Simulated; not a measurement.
# CaCu2S2: magnetic states

The task, for CaCu2S2: make a base run at the listed cell, then find which magnetic order is lowest.

Method: DFT PBE, scalar-relativistic, plane waves, PAW for the base; runs at other levels say so in their headings and inputs.

## 1. The structure to begin with

It takes space group P-3m1 (No. 164, trigonal). The conventional cell has a = 3.940 Å, b = 3.940 Å, c = 6.523 Å, α = 90.00°, β = 90.00°, γ = 120.00°. Around Ca (site symmetry -3m) lie 6 S at 2.81 Å. Cu (site symmetry 3m) has 4 S at 2.41 Å as nearest neighbours. S (site symmetry 3m) has 4 Cu at 2.41 Å and 3 Ca at 2.81 Å as nearest neighbours.

As a file:

```cif
data_structure
_symmetry_space_group_name_H-M 'P-3m1'
_symmetry_Int_Tables_number 164
_cell_length_a 3.9400
_cell_length_b 3.9400
_cell_length_c 6.5230
_cell_angle_alpha 90.000
_cell_angle_beta 90.000
_cell_angle_gamma 120.000
_cell_volume 87.69
loop_
_atom_site_label
_atom_site_type_symbol
_atom_site_symmetry_multiplicity
_atom_site_Wyckoff_symbol
_atom_site_fract_x
_atom_site_fract_y
_atom_site_fract_z
_atom_site_occupancy
Ca1 Ca 1 a 0.00000 0.00000 0.00000 1
Cu1 Cu 2 d 0.33333 0.66667 0.37649 1
S1 S 2 d 0.33333 0.66667 0.74630 1
```

Source of the structure: the Crystallography Open Database. It is taken as it stands there.

## 2. Quick check of gap, pressure and forces

Contents of input.yaml:

```yaml
crystal:
  lattice:
    - [3.9399999606, 0.0, 0.0]
    - [-1.9699999803, 3.4121400568, 0.0]
    - [0.0, 0.0, 6.523]
  atoms:
    - { symbol: Ca, position: [0.0, 0.0, 0.0] }
    - { symbol: Cu, position: [0.3333333333, 0.6666666667, 0.37649], spin: 1.0 }
    - { symbol: Cu, position: [0.6666666667, 0.3333333333, 0.62351], spin: 1.0 }
    - { symbol: S, position: [0.3333333333, 0.6666666667, 0.7463] }
    - { symbol: S, position: [0.6666666667, 0.3333333333, 0.2537] }
basis:
  ecutwfc: 420
kpoints:
  mp_grid: { grid: [6, 6, 4] }
hamiltonian:
  xc: pbe
scf:
  occupations: { method: gaussian, width: 0.1 }
output:
  forces: true
  stress: true
  eigenvalues: true
  populations: true
magnetization:
  spin_polarized: true
```

Command:

```sh
> dft run input.yaml --threads 1 --pin off --max-ram 2560MiB --backend cpu --events-out ev --progress --plain --runs-dir out
```

The log of the run, shortened:

```text
Warning: RAYON_NUM_THREADS=1 ignored (pool sized by the plan → 1); use --threads N
[...]
Pseudopotentials: kind: paw
Pseudopotential: Ca, paw, valence charge 10, recommended cutoff 420 eV (normal), Ca.paw
Pseudopotential: Cu, paw, valence charge 19, recommended cutoff 420 eV (normal), Cu.paw
Pseudopotential: S, paw, valence charge 6, recommended cutoff 420 eV (normal), S.paw
Functional definition: PBE
[...]
Crystal: 5 atoms, lattice volume = 87.694 Å³
Basis set: ecut = 420 eV, 1761 PW (Γ), exchange–correlation on 54×54×90 points (8 copies of the dense FFT grid, shifted against one another)
Bands: 38, of which v1, the nominal top of the filled ones, is band 30 counted from 1 (29 counted from 0)
Symmetry: 12 space group operations
Space group: P-3m1 (ITA 164), of the structure as read, at distance tolerance 4.4e-5 Å
[...]
WARN: the starting moments were not kept: the SCF closed with an absolute magnetisation of 3.6e-6 μB, where they sum to 2 μB in size (2 sites). That is at most 0.1 of that sum. Measured as dr2_m measures the in/out step, that magnetisation stands 1.6e-12 eV from none, at or under the [...]
Free energy (F): -16876.010867 eV
[...]
E sigma→0 (E₀):  -16876.010867 eV
Fermi energy:    10.529173 eV
[...]
--- Forces (eV/Å), atoms counted from 1 ---
  atom   1  Ca     0.00000000     0.00000000     0.00000000
  atom   2  Cu     0.00000000     0.00000000    -0.00428155
  atom   3  Cu    -0.00000000     0.00000000     0.00428155
  atom   4  S     -0.00000000     0.00000000    -0.25853521
  atom   5  S     -0.00000000     0.00000000     0.25853521
[...]
--- Stress (GPa, compression-positive) ---
       -0.783288      -0.000000       0.000000
        0.000000      -0.783288       0.000000
       -0.000000      -0.000000      -0.565308
  P = ⅓ Tr σ = -0.7106 GPa (-7.106 kbar)
--- Band table (eV; the first three rows and the last of 48) ---
[...]
--- Löwdin populations: 5 sites ---
  site symbol       q [e]    m [muB]
     0     Ca      8.4044     0.0000
     1     Cu     18.4603     0.0000
     2     Cu     18.4603     0.0000
     3      S      6.9823    -0.0000
     4      S      6.9823    -0.0000
  spilling = 0.011840 (of n_electrons = 60.000000)
```

Wall time 17 s (1 thread of Arm Neoverse V1, shared host); peak memory 0.41 GiB.

By site:

```tsv
atom	Löwdin electrons
Ca1	8.40
Cu2	18.46
Cu3	18.46
S4	6.98
S5	6.98
```

The Löwdin counts miss 0.71 of the 60 electrons, which the atomic orbitals do not span, so they are no charges.

Read-out: pressure -0.7 GPa, largest force 0.26 eV/Å, gap on this mesh 1.08 eV. By this gap the next run takes a mesh of 12×12×4 and a smearing of 0.02 eV.

## 3. Base run on a denser mesh

Contents of input.yaml:

```yaml
crystal:
  lattice:
    - [3.9399999606, 0.0, 0.0]
    - [-1.9699999803, 3.4121400568, 0.0]
    - [0.0, 0.0, 6.523]
  atoms:
    - { symbol: Ca, position: [0.0, 0.0, 0.0] }
    - { symbol: Cu, position: [0.3333333333, 0.6666666667, 0.37649] }
    - { symbol: Cu, position: [0.6666666667, 0.3333333333, 0.62351] }
    - { symbol: S, position: [0.3333333333, 0.6666666667, 0.7463] }
    - { symbol: S, position: [0.6666666667, 0.3333333333, 0.2537] }
basis:
  ecutwfc: 420
kpoints:
  mp_grid: { grid: [12, 12, 4] }
hamiltonian:
  xc: pbe
scf:
  occupations: { method: gaussian, width: 0.02 }
output:
  forces: true
  stress: true
  eigenvalues: true
  populations: true
```

Command:

```sh
> dft run input.yaml --threads 1 --pin off --max-ram 2560MiB --backend cpu --events-out ev --progress --plain --runs-dir out
```

The log of the run:

```text
Warning: RAYON_NUM_THREADS=1 ignored (pool sized by the plan → 1); use --threads N
Engine: dft, aarch64-unknown-linux-gnu
Pseudopotentials: kind: paw
Pseudopotential: Ca, paw, valence charge 10, recommended cutoff 420 eV (normal), Ca.paw
Pseudopotential: Cu, paw, valence charge 19, recommended cutoff 420 eV (normal), Cu.paw
Pseudopotential: S, paw, valence charge 6, recommended cutoff 420 eV (normal), S.paw
Functional definition: PBE
  parameter kappa = 0.804
  parameter beta = 0.06672455060314922
  exchange = pbe_x(kappa = kappa, mu = beta*pi^2/3)
  correlation = pbe_c(beta = beta)
Crystal: 5 atoms, lattice volume = 87.694 Å³
Basis set: ecut = 420 eV, 1761 PW (Γ), exchange–correlation on 54×54×90 points (8 copies of the dense FFT grid, shifted against one another)
Bands: 36, of which v1, the nominal top of the filled ones, is band 30 counted from 1 (29 counted from 0)
Symmetry: 12 space group operations
Space group: P-3m1 (ITA 164), of the structure as read, at distance tolerance 4.4e-5 Å
k-points: 69 of 576
Non-local potential: Ca, projectors of the file, l = 0: 3, l = 1: 2, l = 2: 2
Non-local potential: Cu, projectors of the file, l = 0: 3, l = 1: 2, l = 2: 3, l = 3: 1
Non-local potential: S, projectors of the file, l = 0: 2, l = 1: 2, l = 2: 2
PAW form: soft (Blöchl's): semilocal exchange-correlation on the pseudo side does not see the compensation charge
PAW one-centre angular grid: Ca, 110 points (default); XC on 64 Gauss nodes
PAW one-centre angular grid: Cu, 590 points (default); XC on 64 Gauss nodes
PAW one-centre angular grid: S, 110 points (default); XC on 64 Gauss nodes
Initial density: superposition of atomic densities (neutral atoms: chi_scale 0, normalization atom), corrected by the library's trained network
Initial wavefunctions: pseudopotential atomic-orbital guess
Functional: x = pbe(κ = 0.804, μ = 0.2195149727645171), c = pbe(β = 0.06672455060314922)
SCF iter   1: F=—  HF=-16876.013547 eV  |F-HF|=—  |Δ(HF+E_count)|=         —  Δρ=1.48e-3  dr2=1.88e-3  ethr=1.77e-3  ⟨swp⟩=8.1  Hψ=11561  notcnv=0
preconditioner: auto → Resta (q_TF=auto, 2.561 Å⁻¹)  ε∞=7.4  [insulator: Δε(μ)=1.075 eV  Ē_g=10.148 eV  σ=0.020 eV  W_gap=1.00  n_scr=22 (ndim 8)  ℏωp=25.7 eV  f_vac=0.020  D(μ)=0.00/eV (n_scr^D=0)  ε∞_Penn≈7.4]
SCF iter   2: F=—  HF=-16876.014204 eV  |F-HF|=—  |Δ(HF+E_count)|=   6.57e-4  Δρ=1.89e-3  dr2=2.56e-3  ethr=3.13e-6  ⟨swp⟩=2.0  Hψ=4852  notcnv=0  defer=75
SCF iter   3: F=—  HF=-16876.013811 eV  |F-HF|=—  |Δ(HF+E_count)|=   3.93e-4  Δρ=4.73e-4  dr2=2.90e-4  ethr=3.13e-6  ⟨swp⟩=2.0  Hψ=3406  notcnv=0  defer=75
SCF iter   4: F=—  HF=-16876.013860 eV  |F-HF|=—  |Δ(HF+E_count)|=   4.92e-5  Δρ=3.68e-4  dr2=1.19e-4  ethr=4.83e-7  ⟨swp⟩=2.0  Hψ=3486  notcnv=0  defer=75
SCF iter   5: F=—  HF=-16876.013869 eV  |F-HF|=—  |Δ(HF+E_count)|=   8.65e-6  Δρ=5.30e-5  dr2=2.44e-6  ethr=1.98e-7  ⟨swp⟩=2.0  Hψ=3366  notcnv=0  defer=75
SCF iter   6: F=—  HF=-16876.013760 eV  |F-HF|=—  |Δ(HF+E_count)|=   1.08e-4  Δρ=2.50e-5  dr2=4.81e-7  ethr=4.07e-9  ⟨swp⟩=2.0  Hψ=3781  notcnv=0  defer=75
SCF iter   7: F=-16876.013760 eV  HF=-16876.013760 eV  |F-HF|=6.17e-9  |Δ(HF+E_count)|=   5.99e-8  Δρ=2.83e-6  dr2=1.85e-8  ethr=1.67e-10  ⟨swp⟩=7.9  Hψ=10296  notcnv=0
SCF 1 converged in 7 iterations: F = -16876.013760 eV  dr2 = 1.85e-8
SCF converged after 7 iterations
Free energy (F): -16876.013760 eV
Harris-Foulkes:  -16876.013760 eV  (|F-HF|=6.17e-9)
Internal energy: -16876.013760 eV  (E = F + TS)
E sigma→0 (E₀):  -16876.013760 eV
Fermi energy:    10.525276 eV
--- Per-component energies (eV) ---
  E_band       = -1027.892625
  E_kinetic    = 1095.652621
  E_local      = -12430.631506  (includes V_loc(G=0)·N_el)
  E_nonlocal   = 919.868667
  E_hartree    = 5487.253842
  E_xc         = -510.180045
  E_vxc        = -576.808333  (∫ρ·V_xc dr)
  E_paw        = -5402.318277  (= ΣΔE_a)
  E_vpaw       = -1010.482062  (= ΣTr[D̂ρ^β])
  E_aug_tail   = 0.000607  (compensation charges beyond the density's cutoff)
  E_ewald      = -6035.659669
  E_smearing   = -0.000000  (= −TS)
  E_closure    = -0.000000  (closes the sum)
  Σ components = -16876.013760   (vs F -16876.013760, Δ=0.00e0)
--- Forces (eV/Å), atoms counted from 1 ---
  atom   1  Ca    -0.00000000     0.00000000     0.00000000
  atom   2  Cu    -0.00000000     0.00000000    -0.00633298
  atom   3  Cu     0.00000000     0.00000000     0.00633298
  atom   4  S     -0.00000000     0.00000000    -0.26018079
  atom   5  S     -0.00000000     0.00000000     0.26018079
  max |Σ_I F_I| component: 3.70e-17 eV/Å
--- Stress (GPa, compression-positive) ---
       -0.791689      -0.000000       0.000000
       -0.000000      -0.791689       0.000000
       -0.000000       0.000000      -0.552888
  P = ⅓ Tr σ = -0.7121 GPa (-7.121 kbar)
--- Band table (eV; the first three rows and the last of 69) ---
  k-point 0: bands = ["-101.7726", "-101.7707", "-59.2133", "-59.2049", "-59.1615", "-59.1615", "-59.1530", "-59.1530", "-30.5712", "-11.6847", "-11.5732", "-11.5732", "-3.9451", "-3.0480", "4.0548", "5.9717", "5.9717", "5.9968", "5.9968", "6.0822", "7.5452", "7.5452", "8.1063", "8.2953", "8.2953", "9.3514", "9.3514", "9.8482", "9.9865", "9.9865", "11.0638", "12.2347", "12.7740", "13.2568", "13.2568", "14.0517"]
  k-point 1: bands = ["-101.7726", "-101.7706", "-59.2133", "-59.2049", "-59.1615", "-59.1615", "-59.1529", "-59.1529", "-30.5712", "-11.6854", "-11.5732", "-11.5732", "-3.8319", "-3.1935", "4.3346", "5.7764", "5.8444", "5.8444", "6.1335", "6.1335", "7.5805", "7.5805", "8.0993", "8.2728", "8.2728", "9.3781", "9.3781", "9.4831", "9.8553", "9.8553", "11.7653", "12.1901", "13.0662", "13.3245", "13.3245", "14.2662"]
  k-point 2: bands = ["-101.7726", "-101.7706", "-59.2133", "-59.2049", "-59.1615", "-59.1615", "-59.1529", "-59.1529", "-30.5712", "-11.6862", "-11.5732", "-11.5732", "-3.5967", "-3.4602", "4.9223", "5.1546", "5.7894", "5.7894", "6.1979", "6.1979", "7.6186", "7.6186", "8.0997", "8.2492", "8.2492", "9.3031", "9.4245", "9.4245", "9.7097", "9.7097", "11.9734", "12.3339", "13.3246", "13.3246", "13.9956", "14.7796"]
  k-point 68: bands = ["-101.7716", "-101.7716", "-59.2097", "-59.2097", "-59.1628", "-59.1568", "-59.1568", "-59.1519", "-30.5595", "-11.6788", "-11.6788", "-11.6308", "-2.9653", "-2.9653", "4.4501", "4.4501", "5.2016", "5.5273", "6.1162", "6.1162", "7.4521", "7.5518", "7.8796", "7.8796", "8.0887", "8.2293", "8.2293", "8.8676", "8.8676", "9.2063", "13.0998", "13.0998", "14.1491", "14.6043", "14.6043", "15.0465"]
--- Löwdin populations: 5 sites ---
  site symbol       q [e]
     0     Ca      8.4049
     1     Cu     18.4604
     2     Cu     18.4604
     3      S      6.9818
     4      S      6.9818
  spilling = 0.011843 (of n_electrons = 60.000000)
```

Wall time 13 s (1 thread of Arm Neoverse V1, shared host); peak memory 0.43 GiB.

By site:

```tsv
atom	Löwdin electrons
Ca1	8.40
Cu2	18.46
Cu3	18.46
S4	6.98
S5	6.98
```

The Löwdin counts miss 0.71 of the 60 electrons, which the atomic orbitals do not span, so they are no charges.

Result: -3375.2028 eV/atom at zero smearing, pressure -0.71 GPa, largest force 0.260 eV/Å and a gap of 1.08 eV on the mesh.

## 4. Start: large parallel starting moments

input.yaml: that of step 3 with these lines changed.

```diff
@@ -7,4 +7,4 @@
     - { symbol: Ca, position: [0.0, 0.0, 0.0] }
-    - { symbol: Cu, position: [0.3333333333, 0.6666666667, 0.37649] }
-    - { symbol: Cu, position: [0.6666666667, 0.3333333333, 0.62351] }
+    - { symbol: Cu, position: [0.3333333333, 0.6666666667, 0.37649], spin: 2.5 }
+    - { symbol: Cu, position: [0.6666666667, 0.3333333333, 0.62351], spin: 2.5 }
     - { symbol: S, position: [0.3333333333, 0.6666666667, 0.7463] }
@@ -24 +24,3 @@
   populations: true
+magnetization:
+  spin_polarized: true
```

Command:

```sh
> dft run input.yaml --threads 1 --pin off --max-ram 2560MiB --backend cpu --events-out ev --progress --plain --runs-dir out
```

The log of the run, shortened:

```text
Warning: RAYON_NUM_THREADS=1 ignored (pool sized by the plan → 1); use --threads N
[...]
Pseudopotentials: kind: paw
Pseudopotential: Ca, paw, valence charge 10, recommended cutoff 420 eV (normal), Ca.paw
Pseudopotential: Cu, paw, valence charge 19, recommended cutoff 420 eV (normal), Cu.paw
Pseudopotential: S, paw, valence charge 6, recommended cutoff 420 eV (normal), S.paw
Functional definition: PBE
[...]
Crystal: 5 atoms, lattice volume = 87.694 Å³
Basis set: ecut = 420 eV, 1761 PW (Γ), exchange–correlation on 54×54×90 points (8 copies of the dense FFT grid, shifted against one another)
[...]
WARN: the starting moments were not kept: the SCF closed with an absolute magnetisation of 1.2e-5 μB, where they sum to 5 μB in size (2 sites). That is at most 0.1 of that sum. Measured as dr2_m measures the in/out step, that magnetisation stands 2.2e-11 eV from none, at or under the [...]
  atom   4  S     -0.00000000     0.00000000    -0.26016561
  atom   5  S      0.00000000    -0.00000000     0.26016561
[...]
--- Stress (GPa, compression-positive) ---
       -0.791839       0.000000       0.000000
        0.000000      -0.791839       0.000000
       -0.000000      -0.000000      -0.553071
  P = ⅓ Tr σ = -0.7122 GPa (-7.122 kbar)
--- Band table (eV; the first three rows and the last of 138) ---
[...]
--- Löwdin populations: 5 sites ---
  site symbol       q [e]    m [muB]
     0     Ca      8.4049     0.0000
     1     Cu     18.4604     0.0000
     2     Cu     18.4604     0.0000
     3      S      6.9818    -0.0000
     4      S      6.9818    -0.0000
  spilling = 0.011843 (of n_electrons = 60.000000)
```

Wall time 52 s (1 thread of Arm Neoverse V1, shared host); peak memory 0.57 GiB.

Result: -3375.2028 eV/atom at zero smearing, pressure -0.71 GPa, largest force 0.260 eV/Å and a gap of 1.08 eV on the mesh. The moments have vanished. The log warns that the starting moments were lost.

[end of part 1 of 4]
